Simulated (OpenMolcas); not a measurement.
# SiSe (SMILES [Si][Se]) at M06-2X/aug-pcseg-1 (Cholesky decomposition), part 2 of 2

OpenMolcas 26.06. Earlier steps stand in the parts before.

### 3 The triplet at the same level

The input, job.input:

```
* SeSi Kohn-Sham DFT
>>> EXPORT MOLCAS_PRINT=2
&GATEWAY
BasLib=$CurrDir
Coord
2
bohr
Si     0.00000000     0.00000000     0.05941299
Se     0.00000000     0.00000000     3.95536685
Basis=aug-pcseg-1
Group=NoSym
&SEWARD
High
&SCF
UHF
Spin=3
KSDFT=M062X
PrOrbitals=1 1
```

The basis set aug-pcseg-1 is read from a file made from the Basis Set Exchange's data (not shown).

Launch:

```bash
$ export MOLCAS_MEM=1860
$ pymolcas job.input > job.log
```

Log:

```text
--- Start Module: gateway ---

                                              &GATEWAY

                       available to each process: 1.9 GB of memory, 1 thread

 Basis Set     1 Label: SI.AUG-PCSEG-1
 Basis set is read from library:.
 basistype.tbl is not found

 Basis Set     2 Label: SE.AUG-PCSEG-1
 Basis set is read from library:.
 basistype.tbl is not found

++    Symmetry information:
      ---------------------

                    Character Table for C1

                             E
                    a        1  x, y, xy, Rz, z, xz, Ry, yz, Rx, I
--

++    Basis set information:
      ----------------------

      Basis set label: SI.AUG-PCSEG-1.........

      Electronic valence basis set:
      ------------------
      Associated Effective Charge  14.000000 au
      Associated Actual Charge     14.000000 au
      Nuclear Model: Point charge

      Shell  nPrim  nBasis  Cartesian Spherical Contaminant
         s      13       5        X
         p      10       4        X
         d       2       2                 X

      Basis set label: SE.AUG-PCSEG-1.........

      Electronic valence basis set:
      ------------------
      Associated Effective Charge  34.000000 au
      Associated Actual Charge     34.000000 au
      Nuclear Model: Point charge

      Shell  nPrim  nBasis  Cartesian Spherical Contaminant
         s      15       6        X
         p      12       5        X
         d       8       3                 X
--

++    Molecular structure info:
      -------------------------

                    ************************************************
                    **** Cartesian Coordinates / bohr, angstrom ****
                    ************************************************

     Center  Label                x              y              z                     x              y              z
        1      SI1              0.000000       0.000000       0.059413              0.000000       0.000000       0.031440
        2      SE2              0.000000       0.000000       3.955367              0.000000       0.000000       2.093090
--

            Nuclear Potential Energy            122.17803832 au

--- Stop Module: gateway /rc=_RC_ALL_IS_WELL_ ---

--- Start Module: seward ---

                                              &SEWARD

                       available to each process: 1.9 GB of memory, 1 thread

               SEWARD will generate:
                  Multipole Moment integrals up to order  2
                  Kinetic Energy integrals
                  Nuclear Attraction integrals (point charge)
                  One-Electron Hamiltonian integrals
                  Velocity integrals
                  Orbital angular momentum around (  0.0000   0.0000   2.9451 )
                  Velocity quadrupole around (  0.0000   0.0000   2.9451 )
                  Cholesky decomposed two-electron repulsion integrals
                   - CD Threshold:   1.00E-08

                   Integrals are discarded if absolute value <: 1.00E-40
                   Integral cutoff threshold is set to       <: 1.00E-40

            Nuclear Potential Energy            122.17803832 au

      Basis set specifications :
      Symmetry species         a
      Basis functions           63

--- Stop Module: seward /rc=_RC_ALL_IS_WELL_ ---
--- Module seward spent 1 second ---

--- Start Module: scf ---

                                                &SCF

                       available to each process: 1.9 GB of memory, 1 thread

++    Input section:
      --------------

      Header of the integral files:

      Cartesian coordinates in angstrom:
      -----------------------------------------------------
      No.  Label        X            Y            Z
      -----------------------------------------------------
       1   SI1        0.00000000   0.00000000   0.03144000
       2   SE2        0.00000000   0.00000000   2.09309000
      -----------------------------------------------------
      Nuclear repulsion energy =  122.17803832
--

++    Orbital specifications:
      -----------------------

      Symmetry species               1
                                     a
      Frozen orbitals                0
      Start temperature = 0.500
      End temperature   = 0.010
      Temperature Factor= 0.460
      Deleted orbitals               0
      Total number of orbitals      63
      Number of basis functions     63
--

      Molecular charge                           0.000

      Numerical integration parameters
      --------------------------------
      Radial quadrature type:                         MHL
      Size of radial grid:                            75
      Lebedev angular grid:                           29
      Angular grid pruned with the crowding factor:  3.00E+00
                                 and fading factor:  6.00E+00
      Screening threshold for integral computation:   1.00E-11
      Radial quadrature accuracy:                     1.00E-25
      Maximum batch size:                             128
      AO values are stored on disk
      The same grid will be used for all iterations.

      DFT functional specifications
      -----------------------------
      Using Libxc version: 6.2.2
      Please cite the following reference:
      S. Lehtola, C. Steigemann, M. J.T. Oliveira, and M. A.L. Marques.,  SoftwareX 7, 1–5 (2018) doi:10.1016/j.softx.2017.11.002

      * Minnesota M06-2X hybrid exchange functional
        - Y. Zhao and D. G. Truhlar.,  Theor. Chem. Acc. 120, 215 (2008) doi:10.1007/s00214-007-0310-x
      * Minnesota M06-2X correlation functional
        - Y. Zhao and D. G. Truhlar.,  Theor. Chem. Acc. 120, 215 (2008) doi:10.1007/s00214-007-0310-x

++    Optimization specifications:
      ----------------------------

      SCF Algorithm: LK-Cholesky USCF
      LK screening threshold:                     4.50E-02
      Local-Exchange (LK) algorithm.
       - the density matrix is decomposed
      The actual AO density is used
      Number of density matrices in core                 5
      Maximum number of NDDO SCF iterations            400
      Maximum number of HF SCF iterations              400
      Threshold for SCF energy change             1.00E-09
      Threshold for density matrix                1.00E-04
      Threshold for Fock matrix                   1.50E-04
      Threshold for linear dependence             1.00E-09
      Threshold at which DIIS is turned on        1.50E-01
      Maximum depth in the DIIS procedure                5
      Maximum depth in the BFGS Hessian update          30
      Threshold at which QNR/C2DIIS is turned on  7.50E-02
      Threshold for Norm(delta) (QNR/C2DIIS)      1.00E-03
      All orbitals punched on: UHFORB
--

      Input vectors read from INPORB
      Orbital file label: *Guess orbitals

++ Convergence information
                               UHF M062X      iterations: Energy and convergence statistics

Iter     Tot. M062X      One-elec.       Two-elec.     Energy      Max Dij or  Max Fij      DNorm      TNorm      AccCon     Time
         Energy          Energy          Energy        Change      Delta Norm                                                in Sec.

 The total and one-electron energies are shifted by a value of      2000. a.u.

   1  -689.251909990 -2028.893345451  1217.463397142   0.00E+00    2.91E-01*   4.04E+00*    1.38E+01   3.28E+02   None         0.
   2  -688.182711246 -2012.395476626  1202.034727060   1.07E+00*   2.91E-01*   5.55E-13     4.23E+01   3.27E+02   EDIIS        0.
   3  -689.622117664 -2038.539173102  1226.739017119  -1.44E+00*   5.37E-01*   1.81E-01*    1.93E+01   3.30E+02   EDIIS        0.
   4  -689.682321368 -2027.174282872  1215.313923184  -6.02E-02*   2.09E-01*   1.61E-01*    1.35E+01   3.28E+02   EDIIS        0.
   5  -690.473730904 -2046.371112840  1233.719343616  -7.91E-01*   4.59E-01*   1.18E-01*    1.36E+01   3.31E+02   EDIIS        0.
   6  -690.451747309 -2030.632141568  1218.002355939   2.20E-02*   5.86E-02*   5.46E-02*    1.32E+01   3.29E+02   EDIIS        0.
   7  -690.634040499 -2038.921790841  1226.109712022  -1.82E-01*   6.48E-02*   1.78E-02*    1.34E+01   3.30E+02   EDIIS        0.
   8  -690.633891769 -2037.941817815  1225.129887727   1.49E-04*   2.88E-02*   1.23E-02*    1.34E+01   3.30E+02   EDIIS        0.
   9  -690.635789074 -2038.952594728  1226.138767335  -1.90E-03*   2.18E-02*   5.67E-03*    1.34E+01   3.30E+02   EDIIS        0.
  10  -690.635679508 -2038.401838595  1225.588120767   1.10E-04*   4.42E-03*   3.40E-03*    1.34E+01   3.30E+02   EDIIS        0.
  11  -690.636023818 -2038.699688271  1225.885626133  -3.44E-04*   3.90E-03*   5.12E-04*    1.34E+01   3.30E+02   EDIIS        0.
  12  -690.665910182 -2038.731395888  1225.887447386  -2.99E-02*   2.50E-02*   1.14E-02*    1.34E+01   3.30E+02   EDIIS        0.
  13  -690.666771279 -2038.889317163  1226.044507564  -8.61E-04*   9.97E-03*   1.69E-03*    1.34E+01   3.30E+02   EDIIS        0.

       Fermi aufbau procedure completed!
      nOcc(alpha)=   25
      nOcc(beta) =   23

  14  -690.666826391 -2038.903040773  1226.058176061  -5.51E-05*   9.77E-03*   1.37E-03*    1.34E+01   3.30E+02   c2DIIS       0.
  15  -690.666822107 -2038.832753737  1225.987893310   4.28E-06*   2.29E-02*   1.64E-03*    1.34E+01   3.30E+02   QNRc2DIIS    0.
  16  -690.666803846 -2038.991163292  1226.146321126   1.83E-05*   1.31E-02*   1.91E-03*    1.34E+01   3.30E+02   QNRc2DIIS    0.
  17  -690.666842410 -2038.887832763  1226.042952034  -3.86E-05*   4.16E-03*   1.62E-04*    1.34E+01   3.30E+02   QNRc2DIIS    0.
  18  -690.666842892 -2038.901708332  1226.056827120  -4.83E-07*   1.25E-03*   1.05E-04     1.34E+01   3.30E+02   QNRc2DIIS    0.
  19  -690.666843086 -2038.892091944  1226.047210538  -1.94E-07*   9.65E-04    2.54E-05     1.34E+01   3.30E+02   QNRc2DIIS    0.
  20  -690.666843113 -2038.891025573  1226.046144140  -2.67E-08*   1.36E-04    1.06E-05     1.34E+01   3.30E+02   QNRc2DIIS    0.
  21  -690.666843114 -2038.891361478  1226.046480043  -1.31E-09*   6.31E-05    3.47E-06     1.34E+01   3.30E+02   QNRc2DIIS    0.
  22  -690.666843114 -2038.891300657  1226.046419223  -2.63E-10    2.92E-05    1.53E-06     1.34E+01   3.30E+02   QNRc2DIIS    0.

       Convergence after  22 Iterations
--

 *****************************************************************************************************************************
 *                                             SCF/KS-DFT Program, Final results                                             *
 *                                                       Final Results                                                       *
 *****************************************************************************************************************************

::    Total KS-DFT energy                           -2690.6668431144
      One-electron energy                           -4038.8913006569
      Two-electron energy                            1226.0464192225
      Nuclear repulsion energy                        122.1780383200
      Kinetic energy (interpolated)                  2689.7254613521
      Virial theorem                                    1.0003499918
      Total spin, S(S+1)                                2.0142904897
      Total spin, S                                     1.0047559569
      Max non-diagonal density matrix element           0.0000178478
      Max non-diagonal Fock matrix element              0.0000014971

      All orbitals with orbital energies smaller than  E(LUMO)+0.5 are printed

++    Molecular orbitals:
      -------------------

      Title: UKS-DFT orbitals (alpha)

      Molecular orbitals for symmetry species 1: a

          Orbital            1         2         3         4         5         6         7         8         9        10
          Energy         -456.2256  -67.0677  -58.8504  -52.9425  -52.9400  -52.9398   -8.1272   -6.0956   -6.0856   -6.0831
          Occ. No.          1.0000    1.0000    1.0000    1.0000    1.0000    1.0000    1.0000    1.0000    1.0000    1.0000

          Orbital           11        12        13        14        15        16        17        18        19        20
          Energy           -5.6171   -3.9337   -3.9324   -3.9302   -2.3668   -2.3638   -2.3609   -2.3530   -2.3528   -0.7901
          Occ. No.          1.0000    1.0000    1.0000    1.0000    1.0000    1.0000    1.0000    1.0000    1.0000    1.0000

          Orbital           21        22        23        24        25        26        27        28        29        30
          Energy           -0.5347   -0.3707   -0.3489   -0.3392   -0.2098   -0.0866    0.0033    0.0087    0.0171    0.0218
          Occ. No.          1.0000    1.0000    1.0000    1.0000    1.0000    0.0000    0.0000    0.0000    0.0000    0.0000

          Orbital           31        32        33        34        35        36        37        38        39        40
          Energy            0.0550    0.0676    0.0753    0.0785    0.1029    0.1057    0.1388    0.1528    0.1542    0.2095
          Occ. No.          0.0000    0.0000    0.0000    0.0000    0.0000    0.0000    0.0000    0.0000    0.0000    0.0000

          Orbital           41        42        43        44        45        46        47        48
          Energy            0.2213    0.2237    0.2239    0.2633    0.2659    0.2809    0.2850    0.3218
          Occ. No.          0.0000    0.0000    0.0000    0.0000    0.0000    0.0000    0.0000    0.0000

--

      All orbitals with orbital energies smaller than  E(LUMO)+0.5 are printed

++    Molecular orbitals:
      -------------------

      Title: UKS-DFT orbitals (beta)

      Molecular orbitals for symmetry species 1: a

          Orbital            1         2         3         4         5         6         7         8         9        10
          Energy         -456.2238  -67.0580  -58.8492  -52.9397  -52.9392  -52.9378   -8.1251   -6.0897   -6.0857   -6.0797
          Occ. No.          1.0000    1.0000    1.0000    1.0000    1.0000    1.0000    1.0000    1.0000    1.0000    1.0000

          Orbital           11        12        13        14        15        16        17        18        19        20
          Energy           -5.6109   -3.9264   -3.9221   -3.9159   -2.3634   -2.3613   -2.3566   -2.3517   -2.3511   -0.7608
          Occ. No.          1.0000    1.0000    1.0000    1.0000    1.0000    1.0000    1.0000    1.0000    1.0000    1.0000

          Orbital           21        22        23        24        25        26        27        28        29        30
          Energy           -0.4547   -0.3284   -0.3145   -0.1751   -0.0647   -0.0530   -0.0101    0.0064    0.0252    0.0323
          Occ. No.          1.0000    1.0000    1.0000    0.0000    0.0000    0.0000    0.0000    0.0000    0.0000    0.0000

          Orbital           31        32        33        34        35        36        37        38        39        40
          Energy            0.0517    0.0653    0.0705    0.0719    0.0822    0.0866    0.1024    0.1117    0.1361    0.1783
          Occ. No.          0.0000    0.0000    0.0000    0.0000    0.0000    0.0000    0.0000    0.0000    0.0000    0.0000

          Orbital           41        42        43        44        45        46        47        48
          Energy            0.2034    0.2053    0.2072    0.2449    0.2485    0.2778    0.2845    0.3193
          Occ. No.          0.0000    0.0000    0.0000    0.0000    0.0000    0.0000    0.0000    0.0000

--

++    Molecular charges:
      ------------------

      Mulliken charges per centre and basis function type
      ---------------------------------------------------

                            SI1                     SE2
                     alpha        beta       alpha        beta
      1s           2.8776      2.5562      3.9836      4.0113
      2px          1.2260      1.1610      2.7485      2.8152
      2pz          1.4240      1.0520      2.6907      2.3660
      2py          1.9675      1.1413      2.9926      2.8360
      3d2+         0.0000      0.0003      1.0000      1.0001
      3d1+         0.0042      0.0059      1.0213      1.0179
      3d0          0.0131      0.0037      1.0109      1.0104
      3d1-         0.0256      0.0065      1.0143      1.0162
      3d2-        -0.0000     -0.0000      1.0000      1.0000
      Total        7.5381      5.9268     17.4619     17.0732
      Total             13.4649                 34.5351

      Charge            0.5351                 -0.5351

      Total electronic charge=   48.000000

      Total            charge=   -0.000000
--

++    Molecular orbitals:
      -------------------

      Title: Natural orbitals

      Molecular orbitals for symmetry species 1: a

          Orbital            1         2         3         4         5         6         7         8         9        10
          Energy         -456.2247  -67.0578  -58.8494  -52.9402  -52.9398  -52.9364   -8.0222   -6.0720   -5.9976   -6.0802
          Occ. No.          2.0000    2.0000    2.0000    2.0000    2.0000    2.0000    2.0000    2.0000    2.0000    2.0000

          Orbital           11        12        13        14        15        16        17        18        19        20
          Energy           -4.8472   -3.9256   -2.3524   -2.3789   -2.5032   -3.3184   -2.4472   -2.9664   -4.6382   -0.8011
          Occ. No.          2.0000    2.0000    2.0000    2.0000    2.0000    2.0000    2.0000    2.0000    2.0000    1.9999

          Orbital           21        22        23        24        25        26        27        28        29        30
          Energy           -0.3316   -0.4919   -0.3334   -0.2713   -0.1203   -0.0183    0.2380    0.2748    0.3148    0.3537
          Occ. No.          1.9985    1.9979    1.9965    1.0000    1.0000    0.0035    0.0021    0.0015    0.0001    0.0000

          Orbital           31        32        33        34        35        36        37        38        39        40
          Energy            0.3916    0.7001    0.5792    0.5574    0.5774    0.5883    0.2574    0.5526    0.6969    0.7445
          Occ. No.          0.0000    0.0000    0.0000    0.0000    0.0000    0.0000    0.0000    0.0000    0.0000    0.0000

          Orbital           41        42        43        44        45        46        47        48        49        50
          Energy            0.4956    0.5287    0.3838    0.4494    0.1809    0.3417    0.4739    0.0525    0.0693    0.0321
          Occ. No.          0.0000    0.0000    0.0000    0.0000    0.0000    0.0000    0.0000    0.0000    0.0000    0.0000

          Orbital           51        52        53        54        55        56        57        58        59
          Energy            0.0760    0.5894    0.1326    0.4793    0.2023    0.2655    0.2985    0.3350    0.2990
          Occ. No.          0.0000    0.0000    0.0000    0.0000    0.0000    0.0000    0.0000    0.0000    0.0000

--

++    Molecular properties:
      ---------------------

      Charge (e):
                      =   -0.0000
      Dipole Moment (debye):
      Origin of the operator (angstrom)=    0.0000    0.0000    1.5585
                   X= -1.7732E-13               Y=  4.8271E-14               Z= -1.9400E+00           Total=  1.9400E+00
      Quadrupole Moment (debye*angstrom):
      Origin of the operator (angstrom)=    0.0000    0.0000    1.5585
                  XX= -3.1054E+01              XY= -1.0089E-05              XZ=  6.8243E-14              YY= -3.5190E+01
                  YZ=  2.2769E-13              ZZ= -2.5730E+01
      In traceless form (debye*angstrom)
                  XX= -5.9480E-01              XY= -1.5134E-05              XZ=  1.0236E-13              YY= -6.7975E+00
                  YZ=  3.4153E-13              ZZ=  7.3923E+00
--

--- Stop Module: scf /rc=_RC_ALL_IS_WELL_ ---
--- Module scf spent 8 seconds ---

.##################.
.# Happy landing! #.
.##################.

    Timing: Wall=10.43 User=9.47 System=0.96
```

It took 11 s on 1 thread of Arm Neoverse V1, shared host; peak memory 0.093 GiB.

### 4 Results

This closing draws on all 2 parts.

Level: M06-2X/aug-pcseg-1 (Cholesky decomposition).

| quantity | value |
| --- | --- |
| singlet: total energy | -2690.78330 Eh |
| singlet: dipole moment | 1.66 D |
| singlet: HOMO energy | -8.87 eV |
| singlet: LUMO energy | -1.78 eV |
| singlet: HOMO–LUMO gap | 7.09 eV |
| triplet: total energy | -2690.66684 Eh |
| triplet: dipole moment | 1.94 D |
| triplet: HOMO energy (highest over α and β) | -5.71 eV |
| triplet: LUMO energy (lowest over α and β) | -4.76 eV |
| triplet: ⟨S²⟩ | 2.014 |
| vertical energy of the triplet above the singlet | 3.169 eV |

This program's gradients are faulty for this kind of reference, so any forces in the log (triplet) can't be trusted; the energy can. At this shape the triplet lies 3.17 eV (306 kJ/mol) above the singlet.
